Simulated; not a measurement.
# SeF (quartet): correlated methods under varied settings

Aim: run SeF (quartet) at one geometry under a spread of methods and options, and see what each costs and gives.

Computed with an electronic-structure code, Gaussian basis. Level: the settings change from run to run.

11 further runs of the same task are left out: 1 that didn't finish, 10 set aside as unsound or not needed.

## 1. What is computed

The geometry is a PBE0/def2-TZVP stationary point (not a proven minimum) of the parent state, kept for this charge and spin. No spin-orbit coupling is included. The filled d shell of Se may be among the frozen orbitals whatever the setting's name suggests; the logs give the count.

2 atoms, charge 0, spin multiplicity 4.

Atoms are counted from 1 here; the program's logs count them from 0.

Bond lengths: F1–Se2 1.738 Å.

## 2. MP2 on ROHF/cc-pVDZ

Input file in.yaml:

```yaml
crystal:
  periodic: [false, false, false]
  atoms:
    - {symbol: F, position_ang: [0.000000, 0.000000, 0.000000]}
    - {symbol: Se, position_ang: [0.000000, 0.000000, 1.737500]}
basis:
  gaussian: {orbitals: cc-pVDZ}
magnetization: {spin_polarized: false, initial_magnetization: 3}
hamiltonian: {pseudopotentials: {relativity: scalar}}
correlation: {method: mp2, electrons: valence}
accuracy: high
```

The run is started by

```sh
dft run in.yaml --threads 1 --pin off --events-out ev --progress --plain --max-ram 2393MiB
```

Standard output:

```text
Functional definition: HF
  name "HF"
  cite "Fock, Z. Phys. 61, 126 (1930) doi:10.1007/BF01340294"
  parent pbe
  exchange = exact_x
  correlation = 0
742 factors; integrals over basis functions are off by at most 4.6e-9 eV
mean field evaluation 1: about -68601.9002 eV, gradient 2.3e1 eV
mean field evaluation 2: about -68601.9321 eV, gradient 2.4e1 eV
mean field evaluation 4: about -68603.1888 eV, gradient 3.1e0 eV
mean field evaluation 8: about -68603.2207 eV, gradient 1.7e-1 eV
mean field evaluation 16: about -68603.2209 eV, gradient 7.4e-9 eV
mean field -68603.22093309 eV, -2521.1218683576 hartree, gradient 7.4e-9 eV, S^2 3.750000; 0 other end points of the search recorded, 0 dependent functions left out
10 core orbitals not correlated: weight in the atoms' cores, before any rotation towards them, 1.000 or more for the frozen orbitals, at most 0.000 for the correlated occupied ones
reference -68603.22093309 eV, -2521.1218683576 hartree; 13, 10 occupied and 18, 21 virtual orbitals, 742 factors
second order -7.87152031 eV of doubles, -0.08288918 eV of singles
Total energy: -68611.17534258 eV, -2521.4141875149 hartree
Relativity: scalar
```

Run time: 1.8 s. Hardware: 1 thread of Arm Neoverse N1, shared host.

## 3. BCCD(T) on ROHF/cc-pVDZ

Edit in.yaml of step 2 so:

```diff
@@ -8,4 +8,3 @@
 magnetization: {spin_polarized: false, initial_magnetization: 3}
-hamiltonian: {pseudopotentials: {relativity: scalar}}
-correlation: {method: mp2, electrons: valence}
+correlation: {method: bccd_t, electrons: outside_noble_gas}
 accuracy: high
```

The command is unchanged.

Standard output, shortened:

```text
Functional definition: HF
  name "HF"
  cite "Fock, Z. Phys. 61, 126 (1930) doi:10.1007/BF01340294"
  parent pbe
[...]
738 factors; integrals over basis functions are off by at most 4.6e-9 eV
[...]
mean field -68004.72292416 eV, -2499.1274722063 hartree, gradient 7.9e-8 eV, S^2 3.750000; 0 other end points of the search recorded, 0 dependent functions left out
15 core orbitals not correlated: weight in the atoms' cores, before any rotation towards them, 1.000 or more for the frozen orbitals, at most 0.000 for the correlated occupied ones
reference -68004.72292416 eV, -2499.1274722063 hartree; 8, 5 occupied and 18, 21 virtual orbitals, 738 factors
second order -7.49304399 eV of doubles, -0.06882456 eV of singles
cycle   1  -7.61521426 eV  change   -5.1e-2 eV  update   9.2e-2
[...]
cycle  21  -7.87139483 eV  change   3.3e-10 eV  update   1.3e-9
perturbative correction -0.19370685 eV, -0.0071185954 hartree
Total energy: -68012.78802584 eV, -2499.4238592262 hartree
```

Wall time 3.4 s (1 thread of Arm Neoverse N1, shared host).

From the report: correlation -8.0651 eV; largest double amplitude 0.04.

## 4. MP2 on UHF/def2-SVP

Input file in.yaml:

```yaml
crystal:
  periodic: [false, false, false]
  atoms:
    - {symbol: F, position_ang: [0.000000, 0.000000, 0.000000]}
    - {symbol: Se, position_ang: [0.000000, 0.000000, 1.737500]}
basis:
  gaussian: {orbitals: def2-SVP}
magnetization: {spin_polarized: true, initial_magnetization: 3}
correlation: {method: mp2, electrons: outside_noble_gas}
scf: {lower_state_search: light}
```

Launched as before.

Standard output:

```text
Functional definition: HF
  name "HF"
  cite "Fock, Z. Phys. 61, 126 (1930) doi:10.1007/BF01340294"
  parent pbe
  exchange = exact_x
  correlation = 0
435 factors; integrals over basis functions are off by at most 6.6e-4 eV
mean field evaluation 1: about -67994.1940 eV, gradient 1.4e1 eV
mean field evaluation 2: about -67994.3599 eV, gradient 1.4e1 eV
mean field evaluation 4: about -67995.2015 eV, gradient 2.4e0 eV
mean field evaluation 8: about -67995.2690 eV, gradient 1.0e-1 eV
mean field evaluation 16: about -67995.2692 eV, gradient 1.4e-6 eV
mean field -67995.26916598 eV, -2498.7800530008 hartree, gradient 1.4e-6 eV, S^2 3.757923; 0 other end points of the search recorded, 0 dependent functions left out
15 core orbitals not correlated: weight in the atoms' cores, before any rotation towards them, 1.000 or more for the frozen orbitals, at most 0.000 for the correlated occupied ones
reference -67995.26916598 eV, -2498.7800530008 hartree; 8, 5 occupied and 23, 26 virtual orbitals, 435 factors
second order -7.45351817 eV of doubles, -0.00000000 eV of singles
Total energy: -68002.72268414 eV, -2499.0539647414 hartree
```

It took 0.66 s on 1 thread of Arm Neoverse N1, shared host.

From the report: ⟨S²⟩ of the determinant 3.758 (pure quartet: 3.75).

## 5. CCSD(T)/STO-3G

Input file in.yaml:

```yaml
crystal:
  periodic: [false, false, false]
  atoms:
    - {symbol: F, position_ang: [0.000000, 0.000000, 0.000000]}
    - {symbol: Se, position_ang: [0.000000, 0.000000, 1.737500]}
basis:
  gaussian: {orbitals: STO-3G}
magnetization: {spin_polarized: true, initial_magnetization: 3}
hamiltonian: {xc: {name: r2SCAN}, pseudopotentials: {relativity: none}}
correlation: {method: ccsd_t, electrons: valence, diis_vectors: 12}
output: {forces: true}
```

Launched as before.

Standard output, shortened:

```text
Functional definition: r2SCAN
  name "r2SCAN"
  cite "Furness, Kaplan, Ning, Perdew & Sun, J. Phys. Chem. Lett. 11, 8208 (2020) doi:10.1021/acs.jpclett.0c02405"
  cite "Furness, Kaplan, Ning, Perdew & Sun, J. Phys. Chem. Lett. 11, 9248 (2020) doi:10.1021/acs.jpclett.0c03077"
  parent r2scan
[...]
248 factors; integrals over basis functions are off by at most 1.7e-5 eV
[...]
mean field -67297.24556583 eV, -2473.1281588329 hartree, gradient 2.2e-6 eV, S^2 3.750000; 0 other end points of the search recorded, 0 dependent functions left out
10 core orbitals not correlated: weight in the atoms' cores, before any rotation towards them, 1.000 or more for the frozen orbitals, at most 0.000 for the correlated occupied ones
reference -67249.24755834 eV, -2471.3642645917 hartree; 13, 10 occupied and 0, 3 virtual orbitals, 248 factors
second order -1.31335368 eV of doubles, -0.32720447 eV of singles
cycle   1  -1.50250438 eV  change   -9.7e-2 eV  update   6.3e-2
[...]
cycle  10  -1.60462929 eV  change   -1.8e-6 eV  update   8.4e-7
perturbative correction -0.13050473 eV, -0.0047959605 hartree
WARN: these amplitudes may be one of several solutions (largest doubles amplitude 0.17, level shift 2.11 eV)
[...]
Total energy: -67250.98269236 eV, -2471.4280295909 hartree
Atom 0 at     0.000000     0.000000     0.000000 Å, force     0.000000    -0.000000   -10.183917 eV/Å
Atom 1 at     0.000000     0.000000     1.737500 Å, force     0.000000    -0.000000    10.183917 eV/Å
Dipole moment:    -0.000000     0.000000    -0.093610 e Å
```

Wall time 4.8 s (1 thread of Arm Neoverse N1, shared host).

From the report: ⟨S²⟩ of the determinant 3.750 (pure quartet: 3.75); correlation -1.7351 eV; T1 0.006; largest double amplitude 0.17. The orbitals are Kohn-Sham ones, so correlation energy and T1 don't compare with those on Hartree-Fock orbitals. The report flags that the cluster equations may have other roots.

## 6. CCSDT(Q)/cc-pVDZ

Input file in.yaml:

```yaml
crystal:
  periodic: [false, false, false]
  atoms:
    - {symbol: F, position_ang: [0.000000, 0.000000, 0.000000]}
    - {symbol: Se, position_ang: [0.000000, 0.000000, 1.737500]}
basis:
  gaussian: {orbitals: cc-pVDZ}
magnetization: {spin_polarized: true, initial_magnetization: 3}
hamiltonian: {xc: {name: r2SCAN}}
correlation: {method: ccsdt_q, electrons: outside_noble_gas}
```

Launched as before.

Standard output, shortened:

```text
Functional definition: r2SCAN
  name "r2SCAN"
  cite "Furness, Kaplan, Ning, Perdew & Sun, J. Phys. Chem. Lett. 11, 8208 (2020) doi:10.1021/acs.jpclett.0c02405"
  cite "Furness, Kaplan, Ning, Perdew & Sun, J. Phys. Chem. Lett. 11, 9248 (2020) doi:10.1021/acs.jpclett.0c03077"
  parent r2scan
[...]
749 factors; integrals over basis functions are off by at most 9.7e-8 eV
[...]
mean field -68060.39702271 eV, -2501.1734575905 hartree, gradient 3.5e-6 eV, S^2 3.752707; 0 other end points of the search recorded, 0 dependent functions left out
15 core orbitals not correlated: weight in the atoms' cores, before any rotation towards them, 1.000 or more for the frozen orbitals, at most 0.000 for the correlated occupied ones
reference -68004.17962330 eV, -2499.1075062678 hartree; 8, 5 occupied and 18, 21 virtual orbitals, 749 factors
second order -8.05822833 eV of doubles, -0.38965376 eV of singles
cycle   1  -7.83456152 eV  change    5.8e-1 eV  update   1.3e-1
[...]
cycle  15  -8.45766223 eV  change   -9.1e-8 eV  update   4.5e-7
perturbative correction -0.02955703 eV, -0.0010862007 hartree
Total energy: -68012.66684256 eV, -2499.4194058226 hartree
```

It took 19 s on 1 thread of Arm Neoverse N1, shared host; peak memory 0.25 GiB.

From the report: ⟨S²⟩ of the determinant 3.753 (pure quartet: 3.75); correlation -8.4872 eV; T1 0.017; largest double amplitude 0.05. The orbitals are Kohn-Sham ones, so correlation energy and T1 don't compare with those on Hartree-Fock orbitals.

## 7. CCSDT(Q)/B on UHF/STO-3G

Input file in.yaml:

```yaml
crystal:
  periodic: [false, false, false]
  atoms:
    - {symbol: F, position_ang: [0.000000, 0.000000, 0.000000]}
    - {symbol: Se, position_ang: [0.000000, 0.000000, 1.737500]}
basis:
  gaussian: {orbitals: STO-3G}
magnetization: {spin_polarized: true, initial_magnetization: 3}
correlation: {method: ccsdt_q_b, electrons: valence}
accuracy: high
output: {forces: true}
```

Launched as before.

Standard output, shortened:

```text
Functional definition: HF
  name "HF"
  cite "Fock, Z. Phys. 61, 126 (1930) doi:10.1007/BF01340294"
  parent pbe
[...]
295 factors; integrals over basis functions are off by at most 2.5e-8 eV
[...]
mean field -67249.82774624 eV, -2471.3855861038 hartree, gradient 2.0e-8 eV, S^2 3.750000; 2 other end points of the search recorded, 0 dependent functions left out
determinant -67249.82774624 eV, -2471.3855861038 hartree, with singles and doubles -67250.95620074 eV, -2471.4270560420 hartree
determinant -67248.07451038 eV, -2471.3211558743 hartree, with singles and doubles -67248.08055119 eV, -2471.3213778702 hartree
determinant -67247.05360938 eV, -2471.2836384546 hartree, with singles and doubles -67247.15303127 eV, -2471.2872921419 hartree
10 core orbitals not correlated: weight in the atoms' cores, before any rotation towards them, 1.000 or more for the frozen orbitals, at most 0.000 for the correlated occupied ones
reference -67249.82774624 eV, -2471.3855861038 hartree; 13, 10 occupied and 0, 3 virtual orbitals, 295 factors
second order -0.55871352 eV of doubles, -0.00000000 eV of singles
cycle   1  -0.69736203 eV  change   -1.4e-1 eV  update   9.5e-2
[...]
cycle  20  -1.31628284 eV  change   -2.2e-9 eV  update  3.6e-10
perturbative correction 0.00000000 eV, 0.0000000000 hartree
[...]
Total energy: -67251.14402908 eV, -2471.4339586059 hartree
Atom 0 at     0.000000     0.000000     0.000000 Å, force    -0.000000     0.000000   -10.727651 eV/Å
Atom 1 at     0.000000     0.000000     1.737500 Å, force     0.000000    -0.000000    10.727651 eV/Å
Dipole moment:     0.000000    -0.000000    -0.103883 e Å
```

Run time: 4.1 s. Hardware: 1 thread of Arm Neoverse N1, shared host.

From the report: ⟨S²⟩ of the determinant 3.750 (pure quartet: 3.75); correlation -1.3163 eV; T1 0.043; largest double amplitude 0.19.

## 8. NEVPT4(SD)(9,6)/cc-pVDZ

Input file in.yaml:

```yaml
crystal:
  periodic: [false, false, false]
  atoms:
    - {symbol: F, position_ang: [0.000000, 0.000000, 0.000000]}
    - {symbol: Se, position_ang: [0.000000, 0.000000, 1.737500]}
basis:
  gaussian: {orbitals: cc-pVDZ}
magnetization: {spin_polarized: false, initial_magnetization: 3}
correlation: {method: fic_nevpt4_sd, electrons: outside_noble_gas, active_space: {window: {electrons: 9, orbitals: 6}, states: [{multiplicity: 4, weights: [1, 1, 1]}], root: 1}}
```

Launched as before.

Standard output, shortened:

```text
Functional definition: HF
  name "HF"
  cite "Fock, Z. Phys. 61, 126 (1930) doi:10.1007/BF01340294"
  parent pbe
[...]
749 factors; integrals over basis functions are off by at most 9.7e-8 eV
[...]
mean field -68004.72292410 eV, -2499.1274722040 hartree, gradient 6.9e-6 eV, S^2 3.750000; 0 other end points of the search recorded, 0 dependent functions left out
reference -68004.72292410 eV, -2499.1274722040 hartree; 23, 20 occupied and 18, 21 virtual orbitals, 749 factors
state -68004.39521560 eV, -2499.1154291386 hartree
state -68000.26204292 eV, -2498.9635378442 hartree
state -68000.26204292 eV, -2498.9635378442 hartree
state -68004.39521560 eV, -2499.1154291386 hartree; corrected -68012.51372912 eV, -2499.4137790078 hartree
state -68000.26204292 eV, -2498.9635378442 hartree; corrected -68007.26851055 eV, -2499.2210207806 hartree
state -68000.26204292 eV, -2498.9635378442 hartree; corrected -68007.26851055 eV, -2499.2210207806 hartree
Total energy: -68007.26851055 eV, -2499.2210207806 hartree
```

It took 4 s on 1 thread of Arm Neoverse N1, shared host.

From the report: 8 determinants; active occupations (of the averaged states) 1.97, 1.66, 1.66, 1.34, 1.34, 1.03.

## 9. CASSCF(3,4)/def2-SVP

Input file in.yaml:

```yaml
crystal:
  periodic: [false, false, false]
  atoms:
    - {symbol: F, position_ang: [0.000000, 0.000000, 0.000000]}
    - {symbol: Se, position_ang: [0.000000, 0.000000, 1.737500]}
basis:
  gaussian: {orbitals: def2-SVP}
magnetization: {spin_polarized: false, initial_magnetization: 3}
correlation: {active_space: {window: {electrons: 3, orbitals: 4}, states: [{multiplicity: 4, weights: [1, 0.5]}], root: 1}}
scf: {lower_state_search: off}
```

Same command.

Standard output:

```text
Functional definition: HF
  name "HF"
  cite "Fock, Z. Phys. 61, 126 (1930) doi:10.1007/BF01340294"
  parent pbe
  exchange = exact_x
  correlation = 0
these checks for a lower state are left out or cut short: stability, starts, cluster_reference, orbital_swaps, neighbouring_geometries, increment
709 factors; integrals over basis functions are off by at most 1.4e-7 eV
mean field evaluation 1: about -67993.8475 eV, gradient 2.3e1 eV
mean field evaluation 2: about -67993.8764 eV, gradient 2.3e1 eV
mean field evaluation 4: about -67995.1112 eV, gradient 2.9e0 eV
mean field evaluation 8: about -67995.1395 eV, gradient 2.4e-1 eV
mean field -67995.13977782 eV, -2498.7752980737 hartree, gradient 7.1e-6 eV, S^2 3.750000; 0 other end points of the search recorded, 0 dependent functions left out
reference -67995.13977782 eV, -2498.7752980737 hartree; 23, 20 occupied and 23, 26 virtual orbitals, 709 factors
state -67995.10923512 eV, -2498.7741756503 hartree
state -67986.17633551 eV, -2498.4458976444 hartree
Total energy: -67986.17633551 eV, -2498.4458976444 hartree
Checks for a lower state left out: stability, starts, cluster_reference, orbital_swaps, neighbouring_geometries, increment
```

Wall time 1.1 s (1 thread of Arm Neoverse N1, shared host).

From the report: 4 determinants; active occupations (of the averaged states) 1.00, 1.00, 0.67, 0.33.

## 10. HF/STO-3G

Input file in.yaml:

```yaml
crystal:
  periodic: [false, false, false]
  atoms:
    - {symbol: F, position_ang: [0.000000, 0.000000, 0.000000]}
    - {symbol: Se, position_ang: [0.000000, 0.000000, 1.737500]}
basis:
  gaussian: {orbitals: STO-3G}
magnetization: {spin_polarized: true, initial_magnetization: 3}
hamiltonian: {xc: hf}
output: {orbitals: {seedname: orbitals}}
```

Launched as before.

Standard output:

```text
Functional definition: HF
  name "HF"
  cite "Fock, Z. Phys. 61, 126 (1930) doi:10.1007/BF01340294"
  parent pbe
  exchange = exact_x
  correlation = 0
248 factors; integrals over basis functions are off by at most 1.7e-5 eV
mean field evaluation 1: about -67249.2608 eV, gradient 3.3e0 eV
mean field evaluation 2: about -67249.3963 eV, gradient 3.3e0 eV
mean field evaluation 4: about -67249.6658 eV, gradient 1.6e0 eV
mean field evaluation 8: about -67249.8277 eV, gradient 4.0e-3 eV
mean field -67249.82766907 eV, -2471.3855832680 hartree, gradient 6.7e-6 eV, S^2 3.750000; 0 other end points of the search recorded, 0 dependent functions left out
reference -67249.82766907 eV, -2471.3855832680 hartree; 23, 20 occupied and 0, 3 virtual orbitals, 248 factors
Total energy: -67249.82766907 eV, -2471.3855832680 hartree
```

Wall time 0.18 s (1 thread of Arm Neoverse N1, shared host).

From the report: ⟨S²⟩ of the determinant 3.750 (pure quartet: 3.75).

## 11. All runs side by side

Where basis and cores are those of an earlier UCCSDT(Q)/cc-pVDZ run (-68012.8311 eV), and the state is the same kind, the miss against it is given. † marks a result that the program doubts.

| level | correlated | functions | energy (eV) | from UCCSDT(Q) (meV) | time |
| --- | --- | --- | --- | --- | --- |
| MP2 on ROHF/cc-pVDZ (relativity set) | valence | 41 | -68611.1753 |  | 1.8 s |
| BCCD(T) on ROHF/cc-pVDZ | outside noble gas | 41 | -68012.7880 | 43.1 | 3.4 s |
| MP2 on UHF/def2-SVP | outside noble gas | 46 | -68002.7227 |  | 0.66 s |
| CCSD(T)/STO-3G (on r2SCAN orbitals) † | valence | 23 | -67250.9827 |  | 4.8 s |
| CCSDT(Q)/cc-pVDZ (on r2SCAN orbitals) | outside noble gas | 41 | -68012.6668 | 164.3 | 19 s |
| CCSDT(Q)/B on UHF/STO-3G | valence | 23 | -67251.1440 |  | 4.1 s |
| NEVPT4(SD)(9,6)/cc-pVDZ (excited root 1 of an average) | outside noble gas | 41 | -68007.2685 |  | 4 s |
| CASSCF(3,4)/def2-SVP (excited root 1 of an average) |  | 46 | -67986.1763 |  | 1.1 s |
| HF/STO-3G |  | 23 | -67249.8277 |  | 0.18 s |

## 12. What came out

```
quantity                                        value
    runs                                            9
quickest                            HF/STO-3G, 0.18 s
 slowest  CCSDT(Q)/cc-pVDZ (on r2SCAN orbitals), 19 s
```

In words: Total energies in different bases, with other cores or another treatment of relativity can't be set against each other. CCSDT(Q)/cc-pVDZ (on r2SCAN orbitals) took 103 times as long as HF/STO-3G; the jobs differ in more than the method. Among the correlated runs with a miss given, it spans +43 to +164 meV. Cores frozen from Kohn-Sham orbitals shift the total energy.
